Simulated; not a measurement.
# Hf4Si6C: the cost of one run

Method: DFT PBE, scalar-relativistic, plane waves, PAW.

3 further runs of the same task are left out: 1 that didn't finish, 2 set aside as unsound or not needed.

**1. The structure to begin with**

Symmetry: Cmcm, No. 63, orthorhombic system. The conventional cell has a = 3.683 Å, b = 14.592 Å, c = 3.660 Å, α = 90.00°, β = 90.00°, γ = 90.00°. Hf (site symmetry m2m) is surrounded by 10 Si at 2.70 to 2.97 Å. Si (site symmetry m2m) is surrounded by 2 Si at 2.42 Å and 6 Hf at 2.70 to 2.97 Å. Si (site symmetry m2m) is surrounded by 4 Si at 2.60 Å and 4 Hf at 2.80 Å.

Coordinates:

```cif
data_structure
_symmetry_space_group_name_H-M 'Cmcm'
_symmetry_Int_Tables_number 63
_cell_length_a 3.6825
_cell_length_b 14.5920
_cell_length_c 3.6598
_cell_angle_alpha 90.000
_cell_angle_beta 90.000
_cell_angle_gamma 90.000
_cell_volume 196.66
loop_
_atom_site_label
_atom_site_type_symbol
_atom_site_symmetry_multiplicity
_atom_site_Wyckoff_symbol
_atom_site_fract_x
_atom_site_fract_y
_atom_site_fract_z
_atom_site_occupancy
Hf1 Hf 4 c 0.00000 0.10546 0.25000 1
Si1 Si 4 c 0.00000 0.44572 0.25000 1
Si2 Si 4 c 0.50000 0.24972 0.25000 1
```

This cell was relaxed beforehand with the same method: volume 16.39 Å³/atom, gap on the mesh none (metal).

**2. The defect cell, relaxed**

Atom 5 is the C that will move.

input.yaml reads:

```yaml
crystal:
  lattice:
    - [-3.682534931, 0.0, 3.6597919835]
    - [-3.682534931, 0.0, -3.6597919835]
    - [-1.8412674655, -7.2960000599, 0.0]
  atoms:
    - { symbol: Hf, position: [0.4277313822, 0.6777313822, 0.7890744711] }
    - { symbol: Hf, position: [0.9277313822, 0.1777313822, 0.7890744711] }
    - { symbol: Hf, position: [0.5722686178, 0.3222686178, 0.2109255289] }
    - { symbol: Hf, position: [0.0722686178, 0.8222686178, 0.2109255289] }
    - { symbol: C, position: [0.5978601366, 0.8478601366, 0.1085594536] }
    - { symbol: Si, position: [0.0978601366, 0.3478601366, 0.1085594536] }
    - { symbol: Si, position: [0.4021398634, 0.1521398634, 0.8914405464] }
    - { symbol: Si, position: [0.7498590856, 0.9998590856, 0.5005636575] }
    - { symbol: Si, position: [0.2498590856, 0.4998590856, 0.5005636575] }
    - { symbol: Si, position: [0.2501409144, 0.0001409144, 0.4994363425] }
    - { symbol: Si, position: [0.7501409144, 0.5001409144, 0.4994363425] }
basis:
  ecutwfc: 420
  xc_grid: 2
kpoints:
  mp_grid: { grid: [5, 5, 3], shift: [0.0, 0.0, 0.0] }
hamiltonian:
  xc: pbe
scf:
  occupations: { method: gaussian, width: 0.1 }
output:
  forces: true
  stress: false
  eigenvalues: true
  write_density: true
  write_potential: true
  elf: true
  volumetric_format: npy
relax:
  adjacent_minimum: "off"
  f_tol: 0.02
  max_steps: 60
```

On the command line:

```sh
> dft run input.yaml --threads 4 --pin off --max-ram 10240MiB --backend cpu --events-out ev --progress --plain --runs-dir out
```

**Question.** How long does this run take on 4 threads of Arm Neoverse V1, shared host, and how much memory does it need?

About 5.1 min, with a peak of 0.91 GiB.
